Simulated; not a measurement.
# CaNiGeH: a trial structure relaxed, part 2 of 3

Where does CaNiGeH go from the start given, structure reported for this formula (P4/nmm, No. 129)?

DFT PBE, scalar-relativistic, plane waves, PAW. The steps go on from the part before.

## (3) A loose first relaxation

The input, input.yaml:

```yaml
crystal:
  lattice:
    - [3.9995, 0.0, 0.0]
    - [0.0, 3.9995, 0.0]
    - [0.0, 0.0, 7.75966]
  atoms:
    - { symbol: Ca, position: [0.5, 0.0, 0.15473] }
    - { symbol: Ca, position: [0.0, 0.5, 0.84527] }
    - { symbol: Ni, position: [0.0, 0.0, 0.5] }
    - { symbol: Ni, position: [0.5, 0.5, 0.5] }
    - { symbol: Ge, position: [0.5, 0.0, 0.65441] }
    - { symbol: Ge, position: [0.0, 0.5, 0.34559] }
    - { symbol: H, position: [0.0, 0.0, 0.0] }
    - { symbol: H, position: [0.5, 0.5, 0.0] }
basis:
  ecutwfc: 420
kpoints:
  mp_grid: { grid: [4, 4, 2] }
hamiltonian:
  xc: pbe
scf:
  occupations: { method: gaussian, width: 0.1 }
  lower_state_search: "off"
output:
  forces: true
  stress: true
  eigenvalues: true
relax:
  adjacent_minimum: "off"
  f_tol: 0.04
  max_steps: 70
  cell: { stress_tol: 0.4 }
```

Launch:

```sh
dft run input.yaml --threads 1 --pin off --max-ram 2560MiB --backend cpu --events-out ev --progress --plain --runs-dir out
```

Output:

```text
Warning: RAYON_NUM_THREADS=1 ignored (pool sized by the plan → 1); use --threads N
Engine: dft, aarch64-unknown-linux-gnu
Pseudopotentials: kind: paw
Pseudopotential: Ca, paw, valence charge 10, recommended cutoff 420 eV (normal), Ca.paw
Pseudopotential: Ni, paw, valence charge 18, recommended cutoff 420 eV (normal), Ni.paw
Pseudopotential: Ge, paw, valence charge 14, recommended cutoff 420 eV (normal), Ge.paw
Pseudopotential: H, paw, valence charge 1, recommended cutoff 420 eV (normal), H.paw
Functional definition: PBE
  parameter kappa = 0.804
  parameter beta = 0.06672455060314922
  exchange = pbe_x(kappa = kappa, mu = beta*pi^2/3)
  correlation = pbe_c(beta = beta)
Crystal: 8 atoms, lattice volume = 124.124 Å³
Basis set: ecut = 420 eV, 2425 PW (Γ), exchange–correlation on 54×54×108 points (8 copies of the dense FFT grid, shifted against one another)
Bands: 52, of which v1, the nominal top of the filled ones, is band 43 counted from 1 (42 counted from 0)
Symmetry: 16 space group operations
Space group: P4/nmm (ITA 129), of the structure as read, at distance tolerance 5.0e-5 Å
k-points: 12 of 32
Non-local potential: Ca, projectors of the file, l = 0: 3, l = 1: 2, l = 2: 2
Non-local potential: Ni, projectors of the file, l = 0: 3, l = 1: 2, l = 2: 3, l = 3: 1
Non-local potential: Ge, projectors of the file, l = 0: 2, l = 1: 2, l = 2: 3, l = 3: 1
Non-local potential: H, projectors of the file, l = 0: 2, l = 1: 1
PAW form: soft (Blöchl's): semilocal exchange-correlation on the pseudo side does not see the compensation charge
PAW one-centre angular grid: Ca, 110 points (default); XC on 64 Gauss nodes
PAW one-centre angular grid: Ni, 590 points (default); XC on 64 Gauss nodes
PAW one-centre angular grid: Ge, 590 points (default); XC on 64 Gauss nodes
PAW one-centre angular grid: H, 110 points (default); XC on 64 Gauss nodes
Initial density: superposition of atomic densities (neutral atoms: chi_scale 0, normalization atom), corrected by the library's trained network
Initial wavefunctions: pseudopotential atomic-orbital guess
Functional: x = pbe(κ = 0.804, μ = 0.2195149727645171), c = pbe(β = 0.06672455060314922)
SCF iter   1: F=—  HF=-23939.044675 eV  |F-HF|=—  |Δ(HF+E_count)|=         —  Δρ=3.24e-3  dr2=1.55e-2  ethr=1.77e-3  ⟨swp⟩=9.2  Hψ=2728  notcnv=0  defer=4
preconditioner: auto → Resta (q_TF=auto, 2.566 Å⁻¹)  ε∞=3.9  [insulator: Δε(μ)=0.286 eV  Ē_g=15.908 eV  σ=0.100 eV  W_gap=0.88  n_scr=38 (ndim 8)  ℏωp=27.1 eV  f_vac=0.000  D(μ)=1.59/eV (n_scr^D=2)  ε∞_Penn≈3.9]
SCF iter   2: F=—  HF=-23939.043763 eV  |F-HF|=—  |Δ(HF+E_count)|=   9.12e-4  Δρ=2.35e-3  dr2=9.09e-3  ethr=1.80e-5  ⟨swp⟩=2.1  Hψ=1111  notcnv=0  defer=5
SCF iter   3: F=—  HF=-23939.043636 eV  |F-HF|=—  |Δ(HF+E_count)|=   1.27e-4  Δρ=1.86e-3  dr2=4.56e-3  ethr=1.06e-5  ⟨swp⟩=2.0  Hψ=733  notcnv=0  defer=7
SCF iter   4: F=—  HF=-23939.043298 eV  |F-HF|=—  |Δ(HF+E_count)|=   3.38e-4  Δρ=6.56e-4  dr2=6.87e-4  ethr=5.30e-6  ⟨swp⟩=1.1  Hψ=587  notcnv=0  defer=7
SCF iter   5: F=—  HF=-23939.043243 eV  |F-HF|=—  |Δ(HF+E_count)|=   5.45e-5  Δρ=2.75e-4  dr2=9.52e-5  ethr=7.99e-7  ⟨swp⟩=1.1  Hψ=587  notcnv=0  defer=7
SCF iter   6: F=—  HF=-23939.043221 eV  |F-HF|=—  |Δ(HF+E_count)|=   2.20e-5  Δρ=3.32e-5  dr2=1.55e-6  ethr=1.11e-7  ⟨swp⟩=2.3  Hψ=789  notcnv=0  defer=5
SCF iter   7: F=—  HF=-23939.043221 eV  |F-HF|=—  |Δ(HF+E_count)|=   2.41e-8  Δρ=1.76e-5  dr2=2.55e-7  ethr=1.81e-9  ⟨swp⟩=2.0  Hψ=1034  notcnv=0  defer=5
SCF iter   8: F=-23939.043221 eV  HF=-23939.043221 eV  |F-HF|=4.02e-8  |Δ(HF+E_count)|=   1.39e-8  Δρ=5.69e-6  dr2=5.41e-8  ethr=1.16e-10  ⟨swp⟩=11.4  Hψ=2729  notcnv=0
SCF 1 converged in 8 iterations: F = -23939.043221 eV  dr2 = 5.41e-8
relax step   1: F+E_penalty+E_count = -23939.04322138 eV  Δ(F+E_penalty+E_count) = +0.000e0 eV  max|allowed force component| = 5.453e-1 eV/Å  Δτ_max = 0.0000 Å  P = +0.936 GPa  Ω = 124.124 Å³  (8 SCF iters, dr2 threshold 1.00e-7 eV, accepted)
Crystal: 8 atoms, lattice volume = 121.645 Å³
Basis set: ecut = 420 eV, 2401 PW (Γ), exchange–correlation on 54×54×108 points (8 copies of the dense FFT grid, shifted against one another)
Initial density: handed on by an earlier stage of this run
Initial wavefunctions: those handed on with the density
iter 1 solved again at ethr=3.32e-4 eV; its pass at ethr=3.10e-3 eV (dr2=2.85e-1 eV) is discarded
SCF iter   1: F=—  HF=-23939.101704 eV  |F-HF|=—  |Δ(HF+E_count)|=         —  Δρ=1.03e-2  dr2=2.91e-1  ethr=3.32e-4  ⟨swp⟩=1.5  Hψ=3342  notcnv=0
preconditioner: auto → Resta (q_TF=auto, 2.575 Å⁻¹)  ε∞=4.0  [insulator: Δε(μ)=0.339 eV  Ē_g=15.800 eV  σ=0.100 eV  W_gap=0.88  n_scr=38 (ndim 8)  ℏωp=27.4 eV  f_vac=0.000  D(μ)=1.49/eV (n_scr^D=2)  ε∞_Penn≈4.0]
SCF iter   2: F=—  HF=-23939.065965 eV  |F-HF|=—  |Δ(HF+E_count)|=   3.57e-2  Δρ=4.43e-3  dr2=5.31e-2  ethr=3.32e-4  ⟨swp⟩=2.2  Hψ=718  notcnv=0
SCF iter   3: F=—  HF=-23939.057104 eV  |F-HF|=—  |Δ(HF+E_count)|=   8.86e-3  Δρ=7.58e-4  dr2=1.11e-3  ethr=6.17e-5  ⟨swp⟩=1.3  Hψ=736  notcnv=0  defer=1
SCF iter   4: F=—  HF=-23939.056814 eV  |F-HF|=—  |Δ(HF+E_count)|=   2.90e-4  Δρ=2.66e-4  dr2=1.02e-4  ethr=1.29e-6  ⟨swp⟩=2.0  Hψ=955  notcnv=0  defer=1
SCF iter   5: F=—  HF=-23939.056773 eV  |F-HF|=—  |Δ(HF+E_count)|=   4.15e-5  Δρ=1.09e-4  dr2=1.31e-5  ethr=1.18e-7  ⟨swp⟩=2.0  Hψ=992  notcnv=0  defer=1
SCF iter   6: F=-23939.056774 eV  HF=-23939.056773 eV  |F-HF|=3.30e-7  |Δ(HF+E_count)|=   7.06e-7  Δρ=2.54e-5  dr2=5.35e-7  ethr=9.30e-10  ⟨swp⟩=7.9  Hψ=3178  notcnv=0
SCF 2 converged in 6 iterations: F = -23939.056774 eV  dr2 = 5.35e-7
relax step   2: F+E_penalty+E_count = -23939.05677357 eV  Δ(F+E_penalty+E_count) = -1.355e-2 eV  max|allowed force component| = 3.596e-1 eV/Å  Δτ_max = 0.0871 Å  P = +0.996 GPa  Ω = 121.645 Å³  energy of the carried Pulay correction = +8.427e-4 eV  (6 SCF iters, dr2 threshold 8.00e-7 eV, accepted)
Crystal: 8 atoms, lattice volume = 118.523 Å³
Basis set: ecut = 420 eV, 2337 PW (Γ), exchange–correlation on 54×54×108 points (8 copies of the dense FFT grid, shifted against one another)
iter 1 solved again at ethr=6.41e-5 eV; its pass at ethr=3.10e-3 eV (dr2=5.51e-2 eV) is discarded
SCF iter   1: F=—  HF=-23939.075560 eV  |F-HF|=—  |Δ(HF+E_count)|=         —  Δρ=6.23e-3  dr2=5.55e-2  ethr=6.41e-5  ⟨swp⟩=1.5  Hψ=3421  notcnv=0
preconditioner: auto → Resta (q_TF=auto, 2.586 Å⁻¹)  ε∞=4.0  [insulator: Δε(μ)=0.377 eV  Ē_g=15.950 eV  σ=0.100 eV  W_gap=0.91  n_scr=38 (ndim 8)  ℏωp=27.7 eV  f_vac=0.000  D(μ)=1.73/eV (n_scr^D=6)  ε∞_Penn≈4.0]
SCF iter   2: F=—  HF=-23939.061572 eV  |F-HF|=—  |Δ(HF+E_count)|=   1.40e-2  Δρ=2.59e-3  dr2=9.98e-3  ethr=6.41e-5  ⟨swp⟩=2.2  Hψ=827  notcnv=0
SCF iter   3: F=—  HF=-23939.058399 eV  |F-HF|=—  |Δ(HF+E_count)|=   3.17e-3  Δρ=8.60e-4  dr2=9.55e-4  ethr=1.16e-5  ⟨swp⟩=2.0  Hψ=873  notcnv=0
SCF iter   4: F=—  HF=-23939.058162 eV  |F-HF|=—  |Δ(HF+E_count)|=   2.37e-4  Δρ=2.44e-4  dr2=5.96e-5  ethr=1.11e-6  ⟨swp⟩=2.3  Hψ=996  notcnv=0
SCF iter   5: F=—  HF=-23939.058178 eV  |F-HF|=—  |Δ(HF+E_count)|=   1.61e-5  Δρ=7.25e-5  dr2=3.97e-6  ethr=6.93e-8  ⟨swp⟩=2.0  Hψ=999  notcnv=0
SCF iter   6: F=—  HF=-23939.058178 eV  |F-HF|=—  |Δ(HF+E_count)|=   1.08e-7  Δρ=3.10e-5  dr2=7.24e-7  ethr=9.30e-10  ⟨swp⟩=6.7  Hψ=2723  notcnv=0
SCF iter   7: F=-23939.058178 eV  HF=-23939.058178 eV  |F-HF|=4.26e-8  |Δ(HF+E_count)|=   2.85e-7  Δρ=1.01e-5  dr2=8.82e-8  ethr=8.42e-10  ⟨swp⟩=4.7  Hψ=2269  notcnv=0
the search or the solves at the SCF's close seem to have found levels that the self-consistency loop had missed (the run counts 2). By its estimate they hold under 1e-12 electrons; where the run keeps them, the occupations were computed again with them
SCF 3 converged in 7 iterations: F = -23939.058178 eV  dr2 = 8.82e-8
relax step   3: F+E_penalty+E_count = -23939.05817798 eV  Δ(F+E_penalty+E_count) = -1.404e-3 eV  max|allowed force component| = 1.871e-1 eV/Å  Δτ_max = 0.0781 Å  P = +1.945 GPa  Ω = 118.523 Å³  energy of the carried Pulay correction = +1.929e-3 eV  (7 SCF iters, dr2 threshold 8.00e-7 eV, accepted)
Crystal: 8 atoms, lattice volume = 122.360 Å³
iter 1 solved again at ethr=5.08e-5 eV; its pass at ethr=3.10e-3 eV (dr2=4.37e-2 eV) is discarded
SCF iter   1: F=—  HF=-23939.094813 eV  |F-HF|=—  |Δ(HF+E_count)|=         —  Δρ=5.64e-3  dr2=4.45e-2  ethr=5.08e-5  ⟨swp⟩=1.6  Hψ=2812  notcnv=0
preconditioner: auto → Resta (q_TF=auto, 2.573 Å⁻¹)  ε∞=3.9  [insulator: Δε(μ)=0.284 eV  Ē_g=15.962 eV  σ=0.100 eV  W_gap=0.89  n_scr=38 (ndim 8)  ℏωp=27.3 eV  f_vac=0.000  D(μ)=1.61/eV (n_scr^D=2)  ε∞_Penn≈3.9]
SCF iter   2: F=—  HF=-23939.089075 eV  |F-HF|=—  |Δ(HF+E_count)|=   5.74e-3  Δρ=1.80e-3  dr2=6.69e-3  ethr=5.08e-5  ⟨swp⟩=1.3  Hψ=631  notcnv=0
SCF iter   3: F=—  HF=-23939.087682 eV  |F-HF|=—  |Δ(HF+E_count)|=   1.39e-3  Δρ=5.73e-4  dr2=4.11e-4  ethr=7.77e-6  ⟨swp⟩=2.1  Hψ=782  notcnv=0
SCF iter   4: F=—  HF=-23939.087617 eV  |F-HF|=—  |Δ(HF+E_count)|=   6.48e-5  Δρ=1.51e-4  dr2=1.86e-5  ethr=4.78e-7  ⟨swp⟩=2.0  Hψ=1018  notcnv=0
SCF iter   5: F=—  HF=-23939.087620 eV  |F-HF|=—  |Δ(HF+E_count)|=   2.64e-6  Δρ=5.72e-5  dr2=2.64e-6  ethr=2.16e-8  ⟨swp⟩=2.0  Hψ=971  notcnv=0
SCF iter   6: F=-23939.087619 eV  HF=-23939.087619 eV  |F-HF|=7.21e-8  |Δ(HF+E_count)|=   9.03e-7  Δρ=1.70e-5  dr2=2.56e-7  ethr=9.30e-10  ⟨swp⟩=6.4  Hψ=2675  notcnv=0
SCF 4 converged in 6 iterations: F = -23939.087619 eV  dr2 = 2.56e-7
relax step   4: F+E_penalty+E_count = -23939.08761862 eV  Δ(F+E_penalty+E_count) = -2.944e-2 eV  max|allowed force component| = 8.048e-2 eV/Å  Δτ_max = 0.0464 Å  P = +0.331 GPa  Ω = 122.360 Å³  energy of the carried Pulay correction = +5.976e-4 eV  (6 SCF iters, dr2 threshold 8.00e-7 eV, accepted)
Crystal: 8 atoms, lattice volume = 122.571 Å³
iter 1 solved again at ethr=8.47e-8 eV; its pass at ethr=3.10e-3 eV (dr2=7.29e-5 eV) is discarded
SCF iter   1: F=—  HF=-23939.088311 eV  |F-HF|=—  |Δ(HF+E_count)|=         —  Δρ=3.55e-4  dr2=7.50e-5  ethr=8.47e-8  ⟨swp⟩=3.0  Hψ=2807  notcnv=0
preconditioner: auto → Resta (q_TF=auto, 2.572 Å⁻¹)  ε∞=3.9  [insulator: Δε(μ)=0.290 eV  Ē_g=15.892 eV  σ=0.100 eV  W_gap=0.89  n_scr=38 (ndim 8)  ℏωp=27.2 eV  f_vac=0.000  D(μ)=1.62/eV (n_scr^D=2)  ε∞_Penn≈3.9]
SCF iter   2: F=—  HF=-23939.088310 eV  |F-HF|=—  |Δ(HF+E_count)|=   1.06e-6  Δρ=1.67e-4  dr2=2.07e-5  ethr=8.47e-8  ⟨swp⟩=1.4  Hψ=631  notcnv=0
SCF iter   3: F=—  HF=-23939.088306 eV  |F-HF|=—  |Δ(HF+E_count)|=   3.25e-6  Δρ=4.71e-5  dr2=1.88e-6  ethr=2.41e-8  ⟨swp⟩=2.2  Hψ=864  notcnv=0
SCF iter   4: F=—  HF=-23939.088306 eV  |F-HF|=—  |Δ(HF+E_count)|=   2.93e-7  Δρ=2.27e-5  dr2=4.61e-7  ethr=2.19e-9  ⟨swp⟩=2.0  Hψ=1139  notcnv=0
iter 5 did not close the SCF: its close was put off for the readings that it lacked (scf_convergence_deferred on its scf_iter line)
SCF iter   5: F=-23939.088306 eV  HF=-23939.088306 eV  |F-HF|=2.78e-8  |Δ(HF+E_count)|=   2.89e-8  Δρ=6.01e-6  dr2=2.91e-8  ethr=5.36e-10  ⟨swp⟩=2.4  Hψ=946  notcnv=0
SCF iter   6: F=-23939.088306 eV  HF=-23939.088306 eV  |F-HF|=7.60e-10  |Δ(HF+E_count)|=   1.20e-9  Δρ=1.07e-6  dr2=1.28e-9  ethr=3.39e-11  ⟨swp⟩=2.0  Hψ=2082  notcnv=0
SCF 5 converged in 6 iterations: F = -23939.088306 eV  dr2 = 1.28e-9
relax step   5: F+E_penalty+E_count = -23939.08830617 eV  Δ(F+E_penalty+E_count) = -6.876e-4 eV  max|allowed force component| = 1.399e-2 eV/Å  Δτ_max = 0.0055 Å  P = +0.079 GPa  Ω = 122.571 Å³  energy of the carried Pulay correction = +5.258e-4 eV  (6 SCF iters, dr2 threshold 4.05e-7 eV, accepted)
Initial wavefunctions: pseudopotential atomic-orbital guess (no wavefunctions were taken with the density)
iter 1 solved again at ethr=2.04e-6 eV; its pass at ethr=3.10e-3 eV (dr2=1.75e-3 eV) is discarded
SCF iter   1: F=—  HF=-23939.087739 eV  |F-HF|=—  |Δ(HF+E_count)|=         —  Δρ=2.29e-5  dr2=7.89e-8  ethr=2.04e-6  ⟨swp⟩=2.4  Hψ=4003  notcnv=0
eigensolver tolerance schedule: the retry pair's looser diagonalisation over-reported the residual by 22235.43 of it (diagonalisation noise at an unbounded share of the residual, at the tolerance the schedule requests for it); recorded, not acted on — ethr = c·dr2/N_el stays at c = 1.0e-1
preconditioner: auto → Resta (q_TF=auto, 2.572 Å⁻¹)  ε∞=3.9  [insulator: Δε(μ)=0.289 eV  Ē_g=15.891 eV  σ=0.100 eV  W_gap=0.89  n_scr=38 (ndim 8)  ℏωp=27.2 eV  f_vac=0.000  D(μ)=1.62/eV (n_scr^D=2)  ε∞_Penn≈3.9]
SCF iter   2: F=—  HF=-23939.087756 eV  |F-HF|=—  |Δ(HF+E_count)|=   1.62e-5  Δρ=1.51e-5  dr2=9.08e-8  ethr=9.17e-11  ⟨swp⟩=3.2  Hψ=1633  notcnv=0
SCF iter   3: F=—  HF=-23939.087756 eV  |F-HF|=—  |Δ(HF+E_count)|=   1.11e-7  Δρ=3.12e-6  dr2=1.78e-9  ethr=9.17e-11  ⟨swp⟩=2.0  Hψ=800  notcnv=0
iter 4 did not close the SCF: its close was put off for the readings that it lacked (scf_convergence_deferred on its scf_iter line)
SCF iter   4: F=-23939.087756 eV  HF=-23939.087756 eV  |F-HF|=2.18e-11  |Δ(HF+E_count)|=   5.47e-9  Δρ=8.53e-7  dr2=4.74e-10  ethr=2.07e-12  ⟨swp⟩=2.0  Hψ=1119  notcnv=0
iter 5 did not close the SCF: its close was put off for the readings that it lacked (scf_convergence_deferred on its scf_iter line)
SCF iter   5: F=-23939.087756 eV  HF=-23939.087756 eV  |F-HF|=8.37e-11  |Δ(HF+E_count)|=  2.44e-10  Δρ=2.34e-7  dr2=3.15e-11  ethr=1.00e-12  ⟨swp⟩=2.0  Hψ=839  notcnv=0
SCF iter   6: F=-23939.087756 eV  HF=-23939.087756 eV  |F-HF|=1.46e-11  |Δ(HF+E_count)|=  2.55e-11  Δρ=7.85e-8  dr2=5.03e-12  ethr=1.00e-12  ⟨swp⟩=3.0  Hψ=1978  notcnv=0
SCF 6 converged in 6 iterations: F = -23939.087756 eV  dr2 = 5.03e-12
relax step   6: F+E_penalty+E_count = -23939.08775580 eV  Δ(F+E_penalty+E_count) = +5.504e-4 eV  max|allowed force component| = 1.399e-2 eV/Å  Δτ_max = 0.0000 Å  P = +0.079 GPa  Ω = 122.571 Å³  stress off target by 1.00e-1 GPa  SCF on the basis re-selected at this cell (its energy is not comparable with the rows above)  (6 SCF iters)
basis re-selected at this cell: Δ(F+E_penalty+E_count) = +5.504e-4 eV, ΔP = +0.000 GPa vs the last step (what re-selecting the basis moved, of the pressure what is left beyond the Pulay correction that the steps carried, after the strain that the cell walked since its last selection, with what the two solves' SCF thresholds leave and, on support functions, any second-order correction that the steps lacked; it is no measure of the basis error at this ecutwfc). This SCF's stress stands 1.00e-1 GPa from its target on what of the cell is left free (relax.cell.stress_tol is 4.00e-1 GPa) and its largest allowed force component is 1.40e-2 eV/Å (relax.f_tol is 4.00e-2 eV/Å): within both
SCF converged after 6 iterations
Free energy (F): -23939.087756 eV
Harris-Foulkes:  -23939.087756 eV  (|F-HF|=1.46e-11)
Internal energy: -23939.079638 eV  (E = F + TS)
E sigma→0 (E₀):  -23939.083697 eV
Entropy (-TS):   -0.008118 eV (-1.015 meV/atom)
Fermi energy:    9.873976 eV
--- Per-component energies (eV) ---
  E_band       = -1330.703502
  E_kinetic    = 1376.276872
  E_local      = -19420.745280  (includes V_loc(G=0)·N_el)
  E_nonlocal   = 2241.258023
  E_hartree    = 8501.644128
  E_xc         = -615.373376
  E_vxc        = -716.407658  (∫ρ·V_xc dr)
  E_paw        = -9020.838059  (= ΣΔE_a)
  E_vpaw       = -1814.372690  (= ΣTr[D̂ρ^β])
  E_aug_tail   = -0.000915  (compensation charges beyond the density's cutoff)
  E_ewald      = -7001.301031
  E_smearing   = -0.008118  (= −TS)
  E_closure    = -0.000000  (closes the sum)
  Σ components = -23939.087756   (vs F -23939.087756, Δ=0.00e0)
--- Forces (eV/Å), atoms counted from 1 ---
  atom   1  Ca     0.00000000     0.00000000     0.00634708
  atom   2  Ca     0.00000000     0.00000000    -0.00634708
  atom   3  Ni     0.00000000     0.00000000    -0.00000000
  atom   4  Ni     0.00000000     0.00000000     0.00000000
  atom   5  Ge     0.00000000     0.00000000     0.01399075
  atom   6  Ge     0.00000000     0.00000000    -0.01399075
  atom   7  H      0.00000000     0.00000000    -0.00000000
  atom   8  H      0.00000000     0.00000000     0.00000000
  max |Σ_I F_I| component: 0.00e0 eV/Å
--- Stress (GPa, compression-positive) ---
        0.100180       0.000000       0.000000
        0.000000       0.100180       0.000000
        0.000000       0.000000       0.035677
  P = ⅓ Tr σ = 0.0787 GPa (0.787 kbar)
--- Band table (eV; the first three rows and the last of 12) ---
  k-point 0: bands = ["-93.3032", "-93.2991", "-53.7445", "-53.7445", "-53.7172", "-53.7172", "-53.6679", "-53.6626", "-30.5245", "-30.4997", "-14.1391", "-14.1391", "-14.1328", "-14.1328", "-14.1252", "-14.1232", "-14.1224", "-14.1189", "-14.1012", "-14.0953", "-11.6364", "-11.5521", "-11.5521", "-11.5137", "-11.4836", "-11.4836", "-0.5711", "1.4612", "4.3403", "6.2344", "6.8828", "6.8828", "7.1447", "7.1814", "7.3265", "7.8898", "7.8898", "8.4165", "8.6469", "9.1325", "9.3998", "9.3998", "10.0759", "10.4778", "12.1787", "12.7126", "12.7126", "13.4550", "13.4550", "13.6348", "13.7995", "14.2605"]
  k-point 1: bands = ["-93.3032", "-93.2991", "-53.7445", "-53.7445", "-53.7172", "-53.7172", "-53.6679", "-53.6626", "-30.5245", "-30.4997", "-14.1390", "-14.1390", "-14.1329", "-14.1329", "-14.1257", "-14.1232", "-14.1220", "-14.1189", "-14.1012", "-14.0953", "-11.6335", "-11.5521", "-11.5521", "-11.5167", "-11.4837", "-11.4837", "-0.4938", "1.2432", "4.7956", "6.0640", "6.8885", "6.8885", "7.0392", "7.1448", "7.4327", "7.8846", "7.8846", "8.2260", "8.6471", "8.8982", "9.1325", "9.3763", "9.3763", "12.2224", "12.8609", "12.8609", "12.9772", "13.4127", "13.4127", "13.7971", "14.2464", "14.3372"]
  k-point 2: bands = ["-93.3026", "-93.2997", "-53.7406", "-53.7405", "-53.7213", "-53.7212", "-53.6671", "-53.6634", "-30.5186", "-30.5011", "-14.1396", "-14.1380", "-14.1353", "-14.1337", "-14.1240", "-14.1218", "-14.1200", "-14.1170", "-14.1016", "-14.0977", "-11.6362", "-11.6123", "-11.5378", "-11.5158", "-11.5004", "-11.4893", "-0.0801", "1.5376", "4.8597", "6.2124", "6.4005", "6.8195", "6.9181", "7.3947", "7.3948", "7.5856", "7.6128", "8.2527", "8.4368", "8.4883", "8.4956", "9.4555", "10.4256", "10.9493", "11.3800", "12.1637", "13.0232", "13.0423", "13.6541", "13.9676", "14.4753", "14.7438"]
  k-point 11: bands = ["-93.3011", "-93.3011", "-53.7474", "-53.7474", "-53.7148", "-53.7148", "-53.6652", "-53.6652", "-30.5031", "-30.5031", "-14.1449", "-14.1449", "-14.1351", "-14.1351", "-14.1200", "-14.1200", "-14.1118", "-14.1118", "-14.1021", "-14.1021", "-11.6559", "-11.6559", "-11.5480", "-11.5480", "-11.5333", "-11.5333", "1.7580", "1.7580", "5.1383", "5.1383", "6.6839", "6.6839", "7.5793", "7.5793", "7.5940", "7.5940", "7.7256", "7.7256", "8.2875", "8.2875", "8.4883", "8.4883", "8.8764", "8.8764", "9.5418", "9.5418", "13.8847", "13.8847", "14.6683", "14.6683", "14.7672", "14.7672"]
--- Relaxed structure (5 steps of the walk, 5 accepted, 1 SCFs on fresh bases) ---
  F+E_penalty+E_count = -23939.08775580 eV   max|allowed force component| = 1.399e-2 eV/Å   (the final SCF, on the basis selected at the relaxed cell)
  cell:  # Å, volume = 122.5709 Å³
    - [3.97432123621827, 6.1766758909646135e-34, 0.0]
    - [6.1766758909646135e-34, 3.97432123621827, 0.0]
    - [0.0, 0.0, 7.759997596747203]
  atoms:
    - { symbol: Ca, position: [0.5, 9.405130447884284e-36, 0.15077879823685952] }
    - { symbol: Ca, position: [9.612043317737739e-35, 0.5, 0.8492212017631404] }
    - { symbol: Ni, position: [-7.2419504448709e-35, -4.138257397069086e-36, 0.5] }
    - { symbol: Ni, position: [0.5, 0.5, 0.5] }
    - { symbol: Ge, position: [0.5, -1.4672003498699483e-35, 0.6644642051137608] }
    - { symbol: Ge, position: [-1.7098527154253632e-34, 0.5, 0.33553579488623914] }
    - { symbol: H, position: [8.408186620408551e-35, 9.405130447884285e-36, -9.780602767902828e-20] }
    - { symbol: H, position: [0.5, 0.5, -9.780602767902907e-20] }
```

It took 38 s on 1 thread of Arm Neoverse V1, shared host; peak memory 0.42 GiB.

Relaxation path:

```csv
step,E - E(step 1) (eV/cell),largest force component (eV/Å),pressure (GPa),volume (Å³)
1,0.0000,0.5453,0.94,124.12
2,-0.0136,0.3596,1.00,121.64
3,-0.0150,0.1871,1.95,118.52
4,-0.0444,0.0805,0.33,122.36
5,-0.0451,0.0140,0.08,122.57
6,-0.0445,0.0140,0.08,122.57
```

Step 1 is the start. Step 6 repeats the geometry before it on a plane-wave basis chosen anew for that cell, so its energy need not be comparable with the rows above.

|  | before | after | change |
| --- | --- | --- | --- |
| a (Å) | 3.999 | 3.974 | -0.6 % |
| b (Å) | 3.999 | 3.974 | -0.6 % |
| c (Å) | 7.760 | 7.760 | 0.0 % |
| volume (Å³/atom) | 15.52 | 15.32 | -1.3 % |
| shortest distance (Å) | 2.331 | 2.306 | -1.1 % |
| space group (0.01 Å) | P4/nmm | P4/nmm | same |

Forces and stress were held to the start's 16 operations: a distortion of lower symmetry was not tested.

(Continued in part 3 of 3.)
